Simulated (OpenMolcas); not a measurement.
**Mo⁴⁺ among point charges: CASSCF and CASPT2 levels and susceptibility**

How does a field of 6 point charges split the states of Mo⁴⁺, and what χT follows?

The numbers are computed with OpenMolcas 26.06 (state-averaged CASSCF and CASPT2, spin-orbit coupling by RASSI with atomic mean-field integrals), except any that are marked as measured or tabulated.

## (1) The atom as given

- Species: Mo⁴⁺ (molybdenum, Z = 42, 38 electrons)
- Basis: ANO-RCC-VTZP [7s6p4d2f1g], 68 functions
- Scalar Hamiltonian: DKH2, point nucleus
- Inactive shells: 1s 2s 2p 3s 3p 3d 4s 4p
- Active space: 2 electrons in 5 orbitals (4d)
- Some configurations of this space: 4d²
- Orbitals: optimised for each spin and parity, averaged over all roots

The outer shells:

4d2
```
4d [↑ ][↑ ][  ][  ][  ]
```

The ion sits among 6 point charges of -1 e arranged as a tetragonal octahedron (D4h), 1.78 Å from the ion, with the axial distance 1.869 Å.

Each step is its own input file, run in one work folder so that later steps find the files of earlier ones. Labels, J, g values, rates, χT and fits are worked out afterwards by a script from the matrices that RASSI stores. The input lists half of the charges; inversion (Group=XYZ) makes the rest.

## (2) GATEWAY and SEWARD: basis and integrals

Contents of a.inp:

```
&GATEWAY
Coord
1

Mo 0.0 0.0 0.0
Basis=ANO-RCC-VTZP
Group=XYZ
NoMove
AngMom=0.0 0.0 0.0
AMFI
XField
3 Angstrom 0
1.780000 0.000000 0.000000 -1.000000
0.000000 1.780000 0.000000 -1.000000
0.000000 0.000000 1.869000 -1.000000
&SEWARD
```

The log of the run:

```text
Basis set label: MO.ANO-RCC...7S6P4D2F1G.

      Electronic valence basis set:
      ------------------
      Associated Effective Charge  42.000000 au
      Associated Actual Charge     42.000000 au
      Nuclear Model: Point charge

      Shell  nPrim  nBasis  Cartesian Spherical Contaminant
         s      21       7        X
         p      18       6        X
         d      13       4                 X
         f       6       2                 X
         g       4       1                 X
                  Relativistic Douglas-Kroll-Hess integrals:
                    - DKH order of Hamiltonian: 2
                    - DKH order of Properties : 0
                  Atomic mean-field integrals
```

## (3) CASSCF: triplets of even parity, 10 roots

Contents of a.inp:

```
&RASSCF
FileOrb=start.orb
Symmetry=1
Spin=3
nActEl=2 0 0
Inactive=9 9
Ras2=5 0
CIRoot=10 10 1
SDav=10
CIMx=300
Iter=120 100
PrWF=0.3
OrbListing=Nothing
MaxOrb=0
>>> COPY $Project.JobIph JOB001
```

start.orb holds the contracted functions of the basis, ordered by shell, or the orbitals of the step before.

The log of the run:

```text
Wave function specifications:
      -----------------------------

      Number of closed shell electrons          36
      Number of electrons in active shells       2
      Max number of holes in RAS1 space          0
      Max nr of electrons in RAS3 space          0
      Number of inactive orbitals               18
      Number of active orbitals                  5
      Number of secondary orbitals              45
      Spin quantum number                      1.0
      State symmetry                             1
Orbital specifications:
      -----------------------

      Symmetry species                           1   2
                                                ag  au
      Frozen orbitals                            0   0
      Inactive orbitals                          9   9
      Active orbitals                            5   0
      RAS1 orbitals                              0   0
      RAS2 orbitals                              5   0
      RAS3 orbitals                              0   0
      Secondary orbitals                        22  23
      Deleted orbitals                           0   0
      Number of basis functions                 36  32
      Number of CSFs                            10
      Number of root(s) required                10
      Iter CI   SX   CI       RASSCF       Energy    max ROT     max BLB   max BLB  Level Ln srch  Step   QN
          iter iter root      energy       change     param      element    value   shift minimum  type update
 Nr of preliminary CI iterations:   1
      Total energies have been shifted. Add                -4000.00 au
        1   1   10    0   -49.30335374    0.00E+00   2.41E-01*   7  13 2 -3.31E-01*  0.23   0.00    SX    NO
        2   1   10    0   -49.51137043   -2.08E-01*  3.55E-02    9  17 1 -7.63E-02*  0.32   0.00    SX    NO
        3   1    9    0   -49.51852272   -7.15E-03*  8.88E-03    3  17 1 -1.28E-02*  0.32   0.00    SX    NO
        4   1    8    0   -49.51878318   -2.60E-04* -7.72E-04    9  17 1 -4.42E-03*  0.32   0.00    SX    NO
        5   1    7    0   -49.51879546   -1.23E-05*  3.28E-04    6  25 1  6.07E-04*  0.32   0.92    QN   YES
        6   1    6    0   -49.51879614   -6.74E-07*  1.47E-04    8  27 1  5.32E-05   0.32   1.14    QN   YES
        7   1    5    0   -49.51879615   -1.87E-08*  4.48E-05    9  12 2 -1.15E-05   0.32   1.10    QN   YES
        8   1    5    0   -49.51879615   -8.63E-10  -1.53E-05    8  27 1 -2.85E-06   0.32   1.32    QN   YES
      Convergence after  8 iterations
        9   1    5    0   -49.51879615   -8.82E-11  -1.53E-05    9  15 1  5.58E-07   0.32   1.32    QN   YES
      Natural orbitals and occupation numbers for root  1
      sym 1:  -0.000000   0.941947   0.058053   0.941947   0.058053
      Natural orbitals and occupation numbers for root  2
      sym 1:   0.914377   0.914377   0.085623   0.000000   0.085623
      Natural orbitals and occupation numbers for root  3
      sym 1:   0.914377   0.085623   0.000000   0.085623   0.914377
::    RASSCF root number  1 Total energy:  -4049.56707217
::    RASSCF root number  2 Total energy:  -4049.56368405
::    RASSCF root number  3 Total energy:  -4049.56368405
::    RASSCF root number  4 Total energy:  -4049.53075598
::    RASSCF root number  5 Total energy:  -4049.52712369
::    RASSCF root number  6 Total energy:  -4049.52712369
::    RASSCF root number  7 Total energy:  -4049.48552144
::    RASSCF root number  8 Total energy:  -4049.47835694
::    RASSCF root number  9 Total energy:  -4049.47835694
::    RASSCF root number 10 Total energy:  -4049.46628261
```

## (4) Reference wave functions, singlets of even parity, 15 roots

Contents of a.inp:

```
&RASSCF
FileOrb=start.orb
Symmetry=1
Spin=1
nActEl=2 0 0
Inactive=9 9
Ras2=5 0
CIRoot=15 15 1
SDav=15
CIMx=300
Iter=120 100
PrWF=0.3
OrbListing=Nothing
MaxOrb=0
>>> COPY $Project.JobIph JOB002
```

The log of the run:

```text
Wave function specifications:
      -----------------------------

      Number of closed shell electrons          36
      Number of electrons in active shells       2
      Max number of holes in RAS1 space          0
      Max nr of electrons in RAS3 space          0
      Number of inactive orbitals               18
      Number of active orbitals                  5
      Number of secondary orbitals              45
      Spin quantum number                      0.0
      State symmetry                             1
Orbital specifications:
      -----------------------

      Symmetry species                           1   2
                                                ag  au
      Frozen orbitals                            0   0
      Inactive orbitals                          9   9
      Active orbitals                            5   0
      RAS1 orbitals                              0   0
      RAS2 orbitals                              5   0
      RAS3 orbitals                              0   0
      Secondary orbitals                        22  23
      Deleted orbitals                           0   0
      Number of basis functions                 36  32
      Number of CSFs                            15
      Number of root(s) required                15
      Iter CI   SX   CI       RASSCF       Energy    max ROT     max BLB   max BLB  Level Ln srch  Step   QN
          iter iter root      energy       change     param      element    value   shift minimum  type update
 Nr of preliminary CI iterations:   1
      Total energies have been shifted. Add                -4000.00 au
        1   1    8    0   -49.45903013    0.00E+00  -1.03E-02   11  19 1 -4.09E-03*  0.31   0.00    SX    NO
        2   1    8    0   -49.45933709   -3.07E-04*  1.22E-03    7  15 2 -2.87E-03*  0.31   0.00    SX    NO
        3   1    7    0   -49.45934899   -1.19E-05*  3.36E-04    8  23 1 -3.25E-04*  0.31   0.00    SX    NO
        4   1    7    0   -49.45934964   -6.55E-07*  5.09E-05    9  14 2 -1.74E-04*  0.31   0.00    SX    NO
        5   1    6    0   -49.45934968   -3.98E-08*  2.71E-05    8  13 2 -1.92E-05   0.31   1.23    QN   YES
        6   1    5    0   -49.45934968   -2.86E-09  -5.48E-06    4  25 1  3.59E-06   0.31   0.96    QN   YES
      Convergence after  6 iterations
        7   1    5    0   -49.45934968   -5.59E-11  -5.48E-06    7  15 2  1.05E-06   0.31   0.96    QN   YES
      Natural orbitals and occupation numbers for root  1
      sym 1:   0.909514   0.909514   0.090486   0.090486  -0.000000
      Natural orbitals and occupation numbers for root  2
      sym 1:   0.025796   0.974204   0.974204   0.000000   0.025796
      Natural orbitals and occupation numbers for root  3
      sym 1:   0.061292   0.938708  -0.000000   0.938708   0.061292
::    RASSCF root number  1 Total energy:  -4049.51115858
::    RASSCF root number  2 Total energy:  -4049.51013437
::    RASSCF root number  3 Total energy:  -4049.50616438
::    RASSCF root number  4 Total energy:  -4049.50616438
::    RASSCF root number  5 Total energy:  -4049.50392585
::    RASSCF root number  6 Total energy:  -4049.46332472
::    RASSCF root number  7 Total energy:  -4049.46162606
::    RASSCF root number  8 Total energy:  -4049.46162606
::    RASSCF root number  9 Total energy:  -4049.45866054
::    RASSCF root number 10 Total energy:  -4049.45146747
::    RASSCF root number 11 Total energy:  -4049.45146747
::    RASSCF root number 12 Total energy:  -4049.44087257
::    RASSCF root number 13 Total energy:  -4049.42054133
::    RASSCF root number 14 Total energy:  -4049.41909560
::    RASSCF root number 15 Total energy:  -4049.32401586
```

## (5) RASSI: spin-orbit coupling between the states

Contents of a.inp:

```
&RASSI
NrOfJobIphs=2 10 15
1 2 3 4 5 6 7 8 9 10
1 2 3 4 5 6 7 8 9 10 11 12 13 14 15
IphNames
JOB001
JOB002
EJob
SpinOrbit
DIPRint=1.0
SOCoupling=1000.0
Subsets=2
Property=9
'ANGMOM' 1 'ANGMOM' 2 'ANGMOM' 3 'MLTPL  1' 1 'MLTPL  1' 2 'MLTPL  1' 3
'AMFI' 1 'AMFI' 2 'AMFI' 3
SOProperty=3
'ANGMOM' 1 'ANGMOM' 2 'ANGMOM' 3
```

The log of the run:

```text
SPIN-FREE ENERGIES:
  (Shifted by EMIN (a.u.) =      -4049.5670721713)

 SF State       Relative EMIN(au)   Rel lowest level(eV)    D:o, cm**(-1)      L_eff

     1             0.0000000000        0.0000000000              0.0000         2.9
     2             0.0033881263        0.0921956128            743.6078         3.0
     3             0.0033881263        0.0921956128            743.6078         3.0
     4             0.0363161879        0.9882138168           7970.4820         3.0
     5             0.0399484857        1.0870536742           8767.6792         3.0
     6             0.0399484857        1.0870536742           8767.6792         3.0
    11             0.0559135934        1.5214863868          12271.6153         2.7
    12             0.0569378029        1.5493565467          12496.4033         3.0
    13             0.0609077887        1.6573853644          13367.7145         2.7
    14             0.0609077887        1.6573853644          13367.7145         2.7
    15             0.0631463262        1.7182990709          13859.0167         3.0
     7             0.0815507326        2.2191084842          17898.3170         3.0
     9             0.0887152292        2.4140643671          19470.7422         1.1
     8             0.0887152292        2.4140643671          19470.7422         1.1
    10             0.1007895634        2.7426237394          22120.7523         1.1
    16             0.1037474494        2.8231119165          22769.9332         3.5
    17             0.1054461118        2.8693348754          23142.7465         3.7
    18             0.1054461118        2.8693348754          23142.7465         3.7
    19             0.1084116308        2.9500307581          23793.6027         3.7
    20             0.1156046967        3.1457640528          25372.2982         3.8
    21             0.1156046967        3.1457640528          25372.2982         3.8
    22             0.1261995985        3.4340660190          27697.6104         4.0
    23             0.1465308441        3.9873073963          32159.8030         3.3
    24             0.1479765718        4.0266476498          32477.1035         3.3
    25             0.2430563118        6.6138991797          53344.6944         1.2
     Dipole printing threshold changed to   1.00000000E+00
Eigenvalues of complex Hamiltonian:
   -----------------------------------
  (Shifted by EMIN (a.u.) =      -4049.5670721713)

 SO State       Relative EMIN(au)   Rel lowest level(eV)    D:o, cm**(-1)     J-value

     1            -0.0034220610        0.0000000000              0.0000         2.3
     2            -0.0023623714        0.0288356256            232.5750         2.4
     3            -0.0023623714        0.0288356256            232.5750         2.4
     4            -0.0007146493        0.0736724268            594.2082         1.8
     5             0.0001522321        0.0972614702            784.4667         2.1
     6             0.0045353391        0.2165318901           1746.4475         2.8
     7             0.0045353391        0.2165318901           1746.4475         2.8
     8             0.0054343677        0.2409957046           1943.7614         2.4
     9             0.0078133838        0.3057320297           2465.8951         3.0
    10             0.0352825947        1.0532073367           8494.6900         2.5
    11             0.0352825947        1.0532073367           8494.6900         2.5
    12             0.0360434112        1.0739102087           8661.6700         2.5
    13             0.0368979026        1.0971621042           8849.2092         2.4
    14             0.0400402558        1.1826698914           9538.8760         3.0
    15             0.0401151180        1.1847069949           9555.3063         2.8
    16             0.0401151180        1.1847069949           9555.3063         2.8
    17             0.0413783395        1.2190810035           9832.5514         2.4
    18             0.0417867683        1.2301949161           9922.1911         2.6
    19             0.0564748532        1.6298780688          13145.8532         2.3
    20             0.0571527719        1.6483251752          13294.6391         2.0
    21             0.0612788835        1.7606023922          14200.2160         2.2
    22             0.0612788835        1.7606023922          14200.2160         2.2
    23             0.0626042744        1.7966681165          14491.1056         2.4
    24             0.0816535852        2.3150262702          18671.9461         2.9
    25             0.0816837123        2.3158460701          18678.5582         2.6
    26             0.0816837123        2.3158460701          18678.5582         2.6
    27             0.0861189811        2.4365358814          19651.9872         0.7
    28             0.0870269496        2.4612429649          19851.2633         1.0
    29             0.0887071242        2.5069628429          20220.0190         1.2
    30             0.0887071242        2.5069628429          20220.0190         1.2
    31             0.0904650238        2.5547977297          20605.8333         1.2
    32             0.0910004530        2.5693674992          20723.3465         1.1
    33             0.1009626037        2.8404514318          22909.7858         1.7
    34             0.1009626037        2.8404514318          22909.7858         1.7
    35             0.1012498728        2.8482684206          22972.8341         2.1
    36             0.1049860485        2.9499349411          23792.8299         2.9
    37             0.1063892091        2.9881168873          24100.7880         3.3
    38             0.1063892091        2.9881168872          24100.7880         3.3
    39             0.1091482648        3.0631946166          24706.3308         3.0
    40             0.1160747090        3.2516727642          26226.5095         3.1
    41             0.1160747090        3.2516727642          26226.5095         3.1
Weights of the five most important spin-orbit-free states for each spin-orbit state.

 SO State  Total energy (au)           Spin-free states, spin, and weights
 -------------------------------------------------------------------------------------------------------
    1        -0.003422       1 1.0  0.7571    3 1.0  0.1082    2 1.0  0.1082    6 1.0  0.0109    5 1.0  0.0109
    2        -0.002362       1 1.0  0.7282    3 1.0  0.1890    2 1.0  0.0685    5 1.0  0.0049    4 1.0  0.0035
    3        -0.002362       1 1.0  0.7282    2 1.0  0.1890    3 1.0  0.0685    6 1.0  0.0049    4 1.0  0.0035
    4        -0.000715       2 1.0  0.4818    3 1.0  0.4818    4 1.0  0.0212   12 0.0  0.0063    5 1.0  0.0042
    5         0.000152       3 1.0  0.4918    2 1.0  0.4918    5 1.0  0.0059    6 1.0  0.0059   11 0.0  0.0035
    6         0.004535       3 1.0  0.7252    1 1.0  0.2603    4 1.0  0.0108    5 1.0  0.0024   21 0.0  0.0006
    7         0.004535       2 1.0  0.7252    1 1.0  0.2603    4 1.0  0.0108    6 1.0  0.0024   20 0.0  0.0006
    8         0.005434       2 1.0  0.4941    3 1.0  0.4941    5 1.0  0.0055    6 1.0  0.0055   22 0.0  0.0005
    9         0.007813       2 1.0  0.3859    3 1.0  0.3859    1 1.0  0.2252   19 0.0  0.0018    5 1.0  0.0003
   10         0.035283       4 1.0  0.8244    6 1.0  0.0604    5 1.0  0.0593   14 0.0  0.0137   13 0.0  0.0136
   11         0.035283       4 1.0  0.8244    5 1.0  0.0604    6 1.0  0.0593   13 0.0  0.0137   14 0.0  0.0136
   12         0.036043       4 1.0  0.7547    6 1.0  0.1189    5 1.0  0.1189    2 1.0  0.0035    3 1.0  0.0035
```

Time for these steps: 3.2 s (1 thread, shared host).

States without spin-orbit coupling:

| state | degeneracy | E (cm-1) | free-ion L (%) |
| --- | --- | --- | --- |
| 3A2 | 1 | 0 | F (95) |
| 3E | 2 | 744 | F (97) |
| 3B2 | 1 | 7970 | F (100) |
| 3E | 2 | 8768 | F (99) |
| 1B2 | 1 | 12272 | D (73) |
| 1B1 | 1 | 12496 | D (59) |
| 1E | 2 | 13368 | D (72) |
| 1A1 | 1 | 13859 | D (59) |
| 3B1 | 1 | 17898 | F (100) |
| 3E | 2 | 19471 | P (96) |
| 3A2 | 1 | 22121 | P (95) |
| 1B2 | 1 | 22770 | G (73) |
| 1E | 2 | 23143 | G (82) |
| 1A1 | 1 | 23794 | G (87) |
| 1E | 2 | 25372 | G (90) |
| 1A2 | 1 | 27698 | G (100) |
| 1B1 | 1 | 32160 | G (59) |
| 1A1 | 1 | 32477 | G (59) |
| 1A1 | 1 | 53345 | S (87) |

With spin-orbit coupling:

```
E (cm-1)  Degeneracy  Label  2S+1               g
     0.0           1     A1     3                
   232.6           2      E     3  0.00 0.00 2.56
   594.2           1     B1     3                
   784.5           1     B2     3                
    1746           2      E     3  0.00 0.00 1.16
    1944           1     A2     3                
    2466           1     A1     3                
    8495           2      E     3  0.00 0.00 3.01
    8662           1     B1     3                
    8849           1     B2     3                
    9539           1     B1     3                
    9555           2      E     3  0.00 0.00 1.38
    9833           1     A2     3                
    9922           1     A1     3                
   13146           1     B1     1                
   13295           1     B2     1                
   14200           2      E     1                
   14491           1     A1     1                
   18672           1     B2     3                
   18679           2      E     3  0.00 0.00 4.57
   19652           1     A1     3                
   19851           1     A2     3                
   20220           2      E     3  0.00 0.00 1.60
   20606           1     B2     3
```

Principal g values are given for doublets only; a zero marks a field direction without first-order Zeeman splitting.

Powder χT (cm³ K/mol): 0.00 at 2 K, 0.00 at 5 K, 0.01 at 10 K, 0.01 at 20 K, 0.04 at 50 K, 0.09 at 100 K, 0.14 at 150 K, 0.19 at 200 K, 0.24 at 250 K, 0.28 at 300 K.

Orbitals of the lowest block (energies include the constant potential of the surroundings):

| shell | space | energy (hartree) | mean occupation | ⟨r²⟩ (bohr²) |
| --- | --- | --- | --- | --- |
| 1s | inactive | -738.7625 | 2.000 | 0.00163 |
| 2s | inactive | -107.2045 | 2.000 | 0.0277 |
| 2p | inactive | -95.6585 | 6.000 | 0.0219 |
| 3s | inactive | -19.5014 | 2.000 | 0.208 |
| 3p | inactive | -15.6031 | 6.000 | 0.213 |
| 3d | inactive | -9.2408 | 10.000 | 0.205 |
| 4s | inactive | -2.9085 | 2.000 | 1.35 |
| 4p | inactive | -1.7164 | 6.000 | 1.64 |
| 4d | RAS2 |  | 2.000 | 2.76 |

[end of part 1 of 2]

Time and hardware: of two timed runs behind this, the shorter took 2.3 s of wall time and the longer 3.2 s, on one thread (processor not recorded).
